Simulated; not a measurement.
# Sc2BC2: further runs on the relaxed cell, part 2 of 4

The task, for Sc2BC2: relax it again with other functionals.

DFT PBE, scalar-relativistic, plane waves, PAW. The steps go on from the part before. Steps at another level of theory say so in their titles or inputs.

### 3 Relaxing with PBE+D3(BJ)

File input.yaml:

```yaml
crystal:
  lattice:
    - [-1.6676650743, 1.6676650743, 5.339473534]
    - [1.6676650743, -1.6676650743, 5.339473534]
    - [1.6676650743, 1.6676650743, -5.339473534]
  atoms:
    - { symbol: Sc, position: [0.3476992064, 0.3476992064, 0.0] }
    - { symbol: Sc, position: [0.6523007936, 0.6523007936, 0.0] }
    - { symbol: B, position: [0.0, 0.0, 0.0] }
    - { symbol: C, position: [0.138909953, 0.138909953, 0.0] }
    - { symbol: C, position: [0.861090047, 0.861090047, 0.0] }
basis:
  ecutwfc: 420
kpoints:
  mp_grid: { grid: [16, 16, 16] }
hamiltonian:
  xc: pbe
  dispersion: d3bj
scf:
  occupations: { method: gaussian, width: 0.1 }
output:
  forces: true
  stress: true
  eigenvalues: true
relax:
  adjacent_minimum: "off"
  f_tol: 0.005
  max_steps: 50
  cell: { stress_tol: 0.05 }
```

Command:

```console
dft run input.yaml --threads 1 --pin off --max-ram 2560MiB --backend cpu --events-out ev --progress --plain --runs-dir out
```

Standard output:

```text
Warning: RAYON_NUM_THREADS=1 ignored (pool sized by the plan → 1); use --threads N
basis.fft_grid_basis auto: the FFT boxes are laid along the combinations [[1, 0, 1], [0, 1, 1], [0, 0, 1]] of the cell's own vectors, 3.335, 3.335 and 5.837 Å long. The dense box has 24×24×40 points. Along the cell's own vectors, as sized, it would have 40×40×40, 2.78 times as many. Of the 16 symmetry operations that the crystal satisfies within crystal.symmetry.tolerance (time reversal apart; of a slab, those that keep its plane) the dense box along the cell's own vectors carries 16, and the one as laid loses 12 of those. basis.fft_grid_basis: typed keeps the cell's own vectors: state it where this run's energies or levels are differenced outside the engine with another run's, or held beside a run that keeps those vectors.
Engine: dft, x86_64-unknown-linux-gnu
Pseudopotentials: kind: paw
Pseudopotential: Sc, paw, valence charge 11, recommended cutoff 420 eV (normal), Sc.paw
Pseudopotential: B, paw, valence charge 3, recommended cutoff 420 eV (normal), B.paw
Pseudopotential: C, paw, valence charge 4, recommended cutoff 420 eV (normal), C.paw
Functional definition: PBE
  parameter kappa = 0.804
  parameter beta = 0.06672455060314922
  exchange = pbe_x(kappa = kappa, mu = beta*pi^2/3)
  correlation = pbe_c(beta = beta)
Crystal: 5 atoms, lattice volume = 59.399 Å³
Basis set: ecut = 420 eV, 1173 PW (Γ), FFT grids on a1+a3, a2+a3, a3, exchange–correlation on 48×48×80 points (8 copies of the dense FFT grid, shifted against one another)
Bands: 22, of which v1, the nominal top of the filled ones, is band 17 counted from 1 (16 counted from 0)
Symmetry: 16 space group operations
Space group: I4/mmm (ITA 139), of the structure as read, at distance tolerance 3.9e-5 Å
k-points: 349 of 4096
Non-local potential: Sc, projectors of the file, l = 0: 3, l = 1: 2, l = 2: 3, l = 3: 1
Non-local potential: B, projectors of the file, l = 0: 2, l = 1: 2, l = 2: 1
Non-local potential: C, projectors of the file, l = 0: 2, l = 1: 2, l = 2: 1
PAW form: soft (Blöchl's): semilocal exchange-correlation on the pseudo side does not see the compensation charge
PAW one-centre angular grid: Sc, 590 points (default); XC on 64 Gauss nodes
PAW one-centre angular grid: B, 110 points (default); XC on 64 Gauss nodes
PAW one-centre angular grid: C, 110 points (default); XC on 64 Gauss nodes
Initial density: superposition of atomic densities (neutral atoms: chi_scale 0, normalization atom), corrected by the library's trained network
Initial wavefunctions: pseudopotential atomic-orbital guess
Functional: x = pbe(κ = 0.804, μ = 0.2195149727645171), c = pbe(β = 0.06672455060314922)
SCF iter   1: F=—  HF=-4933.827183 eV  |F-HF|=—  |Δ(HF+E_count)|=         —  Δρ=3.89e-3  dr2=1.09e-2  ethr=1.77e-3  ⟨swp⟩=4.4  Hψ=29834  notcnv=0
preconditioner: auto → Kerker (q_TF=auto, 2.474 Å⁻¹)  [metal: Δε(μ)=0.006 eV  Ē_g=7.682 eV  σ=0.100 eV  W_gap=0.04  n_scr=12 (ndim 8)  ℏωp=19.9 eV  f_vac=0.000  D(μ)=1.89/eV (n_scr^D=12)]
SCF iter   2: F=—  HF=-4933.825377 eV  |F-HF|=—  |Δ(HF+E_count)|=   1.81e-3  Δρ=1.99e-3  dr2=3.05e-3  ethr=3.30e-5  ⟨swp⟩=1.7  Hψ=12097  notcnv=0
SCF iter   3: F=—  HF=-4933.824974 eV  |F-HF|=—  |Δ(HF+E_count)|=   4.03e-4  Δρ=4.80e-4  dr2=2.26e-4  ethr=9.25e-6  ⟨swp⟩=2.1  Hψ=10437  notcnv=0
SCF iter   4: F=—  HF=-4933.824952 eV  |F-HF|=—  |Δ(HF+E_count)|=   2.26e-5  Δρ=1.75e-4  dr2=2.34e-5  ethr=6.86e-7  ⟨swp⟩=2.0  Hψ=10149  notcnv=0
SCF iter   5: F=—  HF=-4933.824925 eV  |F-HF|=—  |Δ(HF+E_count)|=   2.67e-5  Δρ=5.36e-5  dr2=1.98e-6  ethr=7.10e-8  ⟨swp⟩=2.3  Hψ=10202  notcnv=0
SCF iter   6: F=—  HF=-4933.824925 eV  |F-HF|=—  |Δ(HF+E_count)|=   2.38e-7  Δρ=1.38e-5  dr2=1.39e-7  ethr=6.00e-9  ⟨swp⟩=2.0  Hψ=9730  notcnv=0
SCF iter   7: F=-4933.824925 eV  HF=-4933.824925 eV  |F-HF|=4.06e-9  |Δ(HF+E_count)|=   1.49e-8  Δρ=3.61e-6  dr2=1.23e-8  ethr=3.03e-10  ⟨swp⟩=7.6  Hψ=29365  notcnv=0
SCF 1 converged in 7 iterations: F = -4933.824925 eV  dr2 = 1.23e-8
relax step   1: F+E_penalty+E_count = -4933.82492518 eV  Δ(F+E_penalty+E_count) = +0.000e0 eV  max|allowed force component| = 1.118e-2 eV/Å  Δτ_max = 0.0000 Å  P = -4.159 GPa  Ω = 59.399 Å³  (7 SCF iters, dr2 threshold 1.00e-7 eV, accepted)
Crystal: 5 atoms, lattice volume = 57.274 Å³
Basis set: ecut = 420 eV, 1165 PW (Γ), FFT grids on a1+a3, a2+a3, a3, exchange–correlation on 48×48×80 points (8 copies of the dense FFT grid, shifted against one another)
Initial density: handed on by an earlier stage of this run
Initial wavefunctions: those handed on with the density
iter 1 solved again at ethr=4.47e-5 eV; its pass at ethr=3.10e-3 eV (dr2=1.48e-2 eV) is discarded
SCF iter   1: F=—  HF=-4933.852663 eV  |F-HF|=—  |Δ(HF+E_count)|=         —  Δρ=4.39e-3  dr2=1.48e-2  ethr=4.47e-5  ⟨swp⟩=1.1  Hψ=46946  notcnv=0
preconditioner: auto → Kerker (q_TF=auto, 2.489 Å⁻¹)  [metal: Δε(μ)=0.002 eV  Ē_g=7.877 eV  σ=0.100 eV  W_gap=0.01  n_scr=12 (ndim 8)  ℏωp=20.2 eV  f_vac=0.000  D(μ)=1.82/eV (n_scr^D=12)]
SCF iter   2: F=—  HF=-4933.849690 eV  |F-HF|=—  |Δ(HF+E_count)|=   2.97e-3  Δρ=1.45e-3  dr2=1.25e-3  ethr=4.47e-5  ⟨swp⟩=2.0  Hψ=9916  notcnv=0
SCF iter   3: F=—  HF=-4933.849551 eV  |F-HF|=—  |Δ(HF+E_count)|=   1.39e-4  Δρ=6.64e-4  dr2=2.32e-4  ethr=3.79e-6  ⟨swp⟩=2.4  Hψ=10538  notcnv=0
SCF iter   4: F=—  HF=-4933.849525 eV  |F-HF|=—  |Δ(HF+E_count)|=   2.58e-5  Δρ=1.18e-4  dr2=6.85e-6  ethr=7.04e-7  ⟨swp⟩=2.4  Hψ=11008  notcnv=0
SCF iter   5: F=—  HF=-4933.849528 eV  |F-HF|=—  |Δ(HF+E_count)|=   2.39e-6  Δρ=2.90e-5  dr2=5.91e-7  ethr=2.08e-8  ⟨swp⟩=2.3  Hψ=10706  notcnv=0
SCF iter   6: F=-4933.849528 eV  HF=-4933.849528 eV  |F-HF|=2.70e-9  |Δ(HF+E_count)|=   2.83e-8  Δρ=6.12e-6  dr2=1.60e-8  ethr=1.52e-9  ⟨swp⟩=5.4  Hψ=30638  notcnv=0
SCF 2 converged in 6 iterations: F = -4933.849528 eV  dr2 = 1.60e-8
relax step   2: F+E_penalty+E_count = -4933.84952767 eV  Δ(F+E_penalty+E_count) = -2.460e-2 eV  max|allowed force component| = 8.012e-2 eV/Å  Δτ_max = 0.0213 Å  P = +0.702 GPa  Ω = 57.274 Å³  energy of the carried Pulay correction = +2.884e-3 eV  (6 SCF iters, dr2 threshold 5.00e-7 eV, accepted)
Crystal: 5 atoms, lattice volume = 57.639 Å³
iter 1 solved again at ethr=6.49e-6 eV; its pass at ethr=3.10e-3 eV (dr2=2.14e-3 eV) is discarded
SCF iter   1: F=—  HF=-4933.850943 eV  |F-HF|=—  |Δ(HF+E_count)|=         —  Δρ=1.27e-3  dr2=1.98e-3  ethr=6.49e-6  ⟨swp⟩=1.8  Hψ=41627  notcnv=0
preconditioner: auto → Kerker (q_TF=auto, 2.486 Å⁻¹)  [metal: Δε(μ)=0.005 eV  Ē_g=7.811 eV  σ=0.100 eV  W_gap=0.03  n_scr=12 (ndim 8)  ℏωp=20.2 eV  f_vac=0.000  D(μ)=1.84/eV (n_scr^D=12)]
SCF iter   2: F=—  HF=-4933.850674 eV  |F-HF|=—  |Δ(HF+E_count)|=   2.70e-4  Δρ=7.06e-4  dr2=7.03e-4  ethr=6.00e-6  ⟨swp⟩=1.0  Hψ=7680  notcnv=0
SCF iter   3: F=—  HF=-4933.850524 eV  |F-HF|=—  |Δ(HF+E_count)|=   1.50e-4  Δρ=1.37e-4  dr2=2.87e-5  ethr=2.13e-6  ⟨swp⟩=2.0  Hψ=9812  notcnv=0
SCF iter   4: F=—  HF=-4933.850493 eV  |F-HF|=—  |Δ(HF+E_count)|=   3.08e-5  Δρ=5.99e-5  dr2=3.72e-6  ethr=8.70e-8  ⟨swp⟩=2.0  Hψ=9924  notcnv=0
SCF iter   5: F=-4933.850492 eV  HF=-4933.850492 eV  |F-HF|=9.18e-8  |Δ(HF+E_count)|=   5.75e-7  Δρ=2.54e-5  dr2=3.70e-7  ethr=1.52e-9  ⟨swp⟩=6.5  Hψ=34018  notcnv=0
the search or the solves at the SCF's close seem to have found levels that the self-consistency loop had missed (the run counts 1). By its estimate they hold under 1e-12 electrons; where the run keeps them, the occupations were computed again with them
SCF 3 converged in 5 iterations: F = -4933.850492 eV  dr2 = 3.70e-7
relax step   3: F+E_penalty+E_count = -4933.85049237 eV  Δ(F+E_penalty+E_count) = -9.647e-4 eV  max|allowed force component| = 5.731e-2 eV/Å  Δτ_max = 0.0118 Å  P = +0.080 GPa  Ω = 57.639 Å³  energy of the carried Pulay correction = +2.381e-3 eV  (5 SCF iters, dr2 threshold 5.00e-7 eV, accepted)
[... 9 lines left out ...]
relax step   4: F+E_penalty+E_count = -4933.85069854 eV  Δ(F+E_penalty+E_count) = -2.062e-4 eV  max|allowed force component| = 9.059e-3 eV/Å  Δτ_max = 0.0039 Å  P = -0.111 GPa  Ω = 57.676 Å³  energy of the carried Pulay correction = +2.330e-3 eV  (5 SCF iters, dr2 threshold 2.05e-7 eV, accepted)
[... 9 lines left out ...]
relax step   5: F+E_penalty+E_count = -4933.85071194 eV  Δ(F+E_penalty+E_count) = -1.339e-5 eV  max|allowed force component| = 4.475e-2 eV/Å  Δτ_max = 0.0013 Å  P = +0.105 GPa  Ω = 57.633 Å³  energy of the carried Pulay correction = +2.389e-3 eV  (5 SCF iters, dr2 threshold 4.10e-8 eV, rejected (line search))
[... 11 lines left out ...]
relax step   6: F+E_penalty+E_count = -4933.85074398 eV  Δ(F+E_penalty+E_count) = -4.544e-5 eV  max|allowed force component| = 1.554e-3 eV/Å  Δτ_max = 0.0002 Å  P = -0.028 GPa  Ω = 57.653 Å³  energy of the carried Pulay correction = +2.362e-3 eV  (7 SCF iters, accepted)
[... 9 lines left out ...]
relax step   7: F+E_penalty+E_count = -4933.84864433 eV  Δ(F+E_penalty+E_count) = +2.100e-3 eV  max|allowed force component| = 1.582e-3 eV/Å  Δτ_max = 0.0000 Å  P = -0.076 GPa  Ω = 57.653 Å³  stress off target by 7.77e-2 GPa  SCF on the basis re-selected at this cell (its energy is not comparable with the rows above)  (5 SCF iters)
[... 9 lines left out ...]
relax step   8: F+E_penalty+E_count = -4933.84868854 eV  Δ(F+E_penalty+E_count) = -4.421e-5 eV  max|allowed force component| = 7.136e-5 eV/Å  Δτ_max = 0.0001 Å  P = -0.001 GPa  Ω = 57.626 Å³  energy of the carried Pulay correction = +3.773e-5 eV  (4 SCF iters, dr2 threshold 1.51e-8 eV, accepted)
iter 1 solved again at ethr=5.28e-8 eV; its pass at ethr=3.10e-3 eV (dr2=1.74e-5 eV) is discarded
SCF iter   1: F=—  HF=-4933.848672 eV  |F-HF|=—  |Δ(HF+E_count)|=         —  Δρ=3.35e-6  dr2=9.26e-9  ethr=5.28e-8  ⟨swp⟩=3.4  Hψ=49957  notcnv=0
preconditioner: auto → Kerker (q_TF=auto, 2.486 Å⁻¹)  [metal: Δε(μ)=0.004 eV  Ē_g=7.814 eV  σ=0.100 eV  W_gap=0.02  n_scr=12 (ndim 8)  ℏωp=20.2 eV  f_vac=0.000  D(μ)=1.83/eV (n_scr^D=12)]
SCF iter   2: F=—  HF=-4933.848649 eV  |F-HF|=—  |Δ(HF+E_count)|=   2.29e-5  Δρ=2.35e-6  dr2=5.18e-9  ethr=2.81e-11  ⟨swp⟩=2.9  Hψ=14506  notcnv=0
SCF iter   3: F=—  HF=-4933.848649 eV  |F-HF|=—  |Δ(HF+E_count)|=  1.39e-10  Δρ=1.14e-6  dr2=1.83e-9  ethr=1.57e-11  ⟨swp⟩=2.1  Hψ=9668  notcnv=0
SCF iter   4: F=—  HF=-4933.848649 eV  |F-HF|=—  |Δ(HF+E_count)|=  4.61e-10  Δρ=9.22e-7  dr2=1.66e-10  ethr=5.54e-12  ⟨swp⟩=2.0  Hψ=10477  notcnv=0
SCF iter   5: F=—  HF=-4933.848649 eV  |F-HF|=—  |Δ(HF+E_count)|=  1.27e-10  Δρ=5.35e-7  dr2=6.60e-11  ethr=1.00e-12  ⟨swp⟩=4.9  Hψ=26931  notcnv=0
SCF iter   6: F=-4933.848649 eV  HF=-4933.848649 eV  |F-HF|=0.00e0  |Δ(HF+E_count)|=  5.64e-11  Δρ=1.54e-7  dr2=5.63e-12  ethr=1.00e-12  ⟨swp⟩=4.0  Hψ=22087  notcnv=0
SCF 9 converged in 6 iterations: F = -4933.848649 eV  dr2 = 5.63e-12
relax step   9: F+E_penalty+E_count = -4933.84864934 eV  Δ(F+E_penalty+E_count) = +3.920e-5 eV  max|allowed force component| = 2.023e-4 eV/Å  Δτ_max = 0.0000 Å  P = -0.001 GPa  Ω = 57.626 Å³  stress off target by 2.33e-3 GPa  SCF on the basis re-selected at this cell (its energy is not comparable with the rows above)  (6 SCF iters)
basis re-selected at this cell: Δ(F+E_penalty+E_count) = +3.920e-5 eV, ΔP = -0.000 GPa vs the last step (what re-selecting the basis moved, of the pressure what is left beyond the Pulay correction that the steps carried, after the strain that the cell walked since its last selection, with what the two solves' SCF thresholds leave and, on support functions, any second-order correction that the steps lacked; it is no measure of the basis error at this ecutwfc). This SCF's stress stands 2.33e-3 GPa from its target on what of the cell is left free (relax.cell.stress_tol is 5.00e-2 GPa) and its largest allowed force component is 2.02e-4 eV/Å (relax.f_tol is 5.00e-3 eV/Å): within both
SCF converged after 6 iterations
Free energy (F): -4933.848649 eV
Harris-Foulkes:  -4933.848649 eV  (|F-HF|=0.00e0)
Internal energy: -4933.839493 eV  (E = F + TS)
E sigma→0 (E₀):  -4933.844071 eV
Entropy (-TS):   -0.009156 eV (-1.831 meV/atom)
Fermi energy:    11.563172 eV
--- Per-component energies (eV) ---
  E_band       = -227.867538
  E_kinetic    = 755.160223
  E_local      = -1688.140988  (includes V_loc(G=0)·N_el)
  E_nonlocal   = 228.429974
  E_hartree    = 571.936548
  E_xc         = -340.950239
  E_vxc        = -420.977778  (∫ρ·V_xc dr)
  E_paw        = -2186.786147  (= ΣΔE_a)
  E_vpaw       = -246.212116  (= ΣTr[D̂ρ^β])
  E_aug_tail   = 0.000031  (compensation charges beyond the density's cutoff)
  E_ewald      = -2271.930839
  E_disp       = -1.558056  (pairwise vdW)
  E_smearing   = -0.009156  (= −TS)
  E_closure    = 0.000000  (closes the sum)
  Σ components = -4933.848649   (vs F -4933.848649, Δ=0.00e0)
--- Forces (eV/Å), atoms counted from 1 ---
  atom   1  Sc    -0.00000000     0.00000000     0.00020227
  atom   2  Sc     0.00000000     0.00000000    -0.00020227
  atom   3  B      0.00000000    -0.00000000    -0.00000000
  atom   4  C      0.00000000     0.00000000    -0.00002940
  atom   5  C     -0.00000000     0.00000000     0.00002940
  max |Σ_I F_I| component: 5.20e-18 eV/Å
--- Stress (GPa, compression-positive) ---
       -0.002329      -0.000000      -0.000000
       -0.000000      -0.002329       0.000000
       -0.000000       0.000000       0.000385
  P = ⅓ Tr σ = -0.0014 GPa (-0.014 kbar)
--- Band table (eV; the first three rows and the last of 349) ---
  k-point 0: bands = ["-37.1670", "-37.0815", "-16.1076", "-15.7313", "-15.7313", "-15.7080", "-15.6122", "-15.6122", "-1.4503", "0.3738", "5.7599", "8.5376", "9.5825", "9.5825", "11.5311", "11.5311", "11.5635", "11.9519", "12.6006", "14.4275", "14.4275", "14.5370"]
  k-point 1: bands = ["-37.1641", "-37.0813", "-16.1036", "-15.7659", "-15.7402", "-15.6789", "-15.6255", "-15.6184", "-1.3745", "0.4301", "5.7851", "8.5278", "9.2884", "9.3613", "10.8273", "11.1242", "11.9986", "12.3898", "12.9017", "14.3540", "14.5303", "14.5766"]
  k-point 2: bands = ["-37.1558", "-37.0808", "-16.0922", "-15.8080", "-15.7655", "-15.6624", "-15.6521", "-15.6362", "-1.1649", "0.5788", "5.8669", "8.5081", "8.6321", "8.8865", "10.2510", "10.3020", "11.9866", "13.3063", "13.5780", "14.1565", "14.8373", "14.8387"]
  k-point 348: bands = ["-37.1528", "-37.0959", "-15.9660", "-15.8567", "-15.7457", "-15.7457", "-15.5974", "-15.5974", "-1.0298", "-0.1311", "6.3559", "7.2030", "9.7365", "9.7365", "11.2153", "11.9115", "11.9115", "12.9004", "12.9004", "13.1608", "14.5069", "14.6423"]
--- Relaxed structure (7 steps of the walk, 6 accepted, 2 SCFs on fresh bases) ---
  F+E_penalty+E_count = -4933.84864934 eV   max|allowed force component| = 2.023e-4 eV/Å   (the final SCF, on the basis selected at the relaxed cell)
  cell:  # Å, volume = 57.6258 Å³
    - [-1.649805446234867, 1.649805446234867, 5.2928696258132035]
    - [1.649805446234867, -1.649805446234867, 5.2928696258132035]
    - [1.649805446234867, 1.649805446234867, -5.2928696258132035]
  atoms:
    - { symbol: Sc, position: [0.3489395599712846, 0.3489395599712846, 2.5639697784975915e-34] }
    - { symbol: Sc, position: [0.6510604400287155, 0.6510604400287155, -1.8926753084007075e-34] }
    - { symbol: B, position: [1.0787250849081995e-20, 1.0787250849081798e-20, -2.32664928527262e-34] }
    - { symbol: C, position: [0.13961596513091767, 0.13961596513091767, -1.9745216859409225e-34] }
    - { symbol: C, position: [0.8603840348690824, 0.8603840348690824, -4.55743589681543e-34] }
```

Wall time 2.8 min (1 thread of Intel Xeon Platinum 8488C (Sapphire Rapids), shared host); peak memory 0.79 GiB.

Step by step:

```
step  energy from step 1 (eV/cell)  largest force component (eV/Å)  pressure (GPa)  volume (Å³)
   1                        0.0000                          0.0112           -4.16        59.40
   2                       -0.0246                          0.0801            0.70        57.27
   3                       -0.0256                          0.0573            0.08        57.64
   4                       -0.0258                          0.0091           -0.11        57.68
   5                       -0.0258                          0.0448            0.10        57.63
   6                       -0.0258                          0.0016           -0.03        57.65
   7                       -0.0237                          0.0016           -0.08        57.65
   8                       -0.0238                          0.0001            0.00        57.63
   9                       -0.0237                          0.0002            0.00        57.63
```

Step 1 is the start. Steps 7, 9 each repeat the geometry before them on a plane-wave basis chosen anew, so the energy can jump there without any move. Step 5 was tried and not accepted.

Lengths and angles in the start's conventional setting:

|  | before | after | change |
| --- | --- | --- | --- |
| a (Å) | 3.335 | 3.300 | -1.1 % |
| b (Å) | 3.335 | 3.300 | -1.1 % |
| c (Å) | 10.679 | 10.586 | -0.9 % |
| volume (Å³/atom) | 11.88 | 11.53 | -3.0 % |
| shortest distance (Å) | 1.483 | 1.478 | -0.4 % |
| space group (0.01 Å) | I4/mmm | I4/mmm | same |

The run keeps the 16 symmetry operations of the start, so it could not have lowered the symmetry.

(Continued in part 3 of 4.)
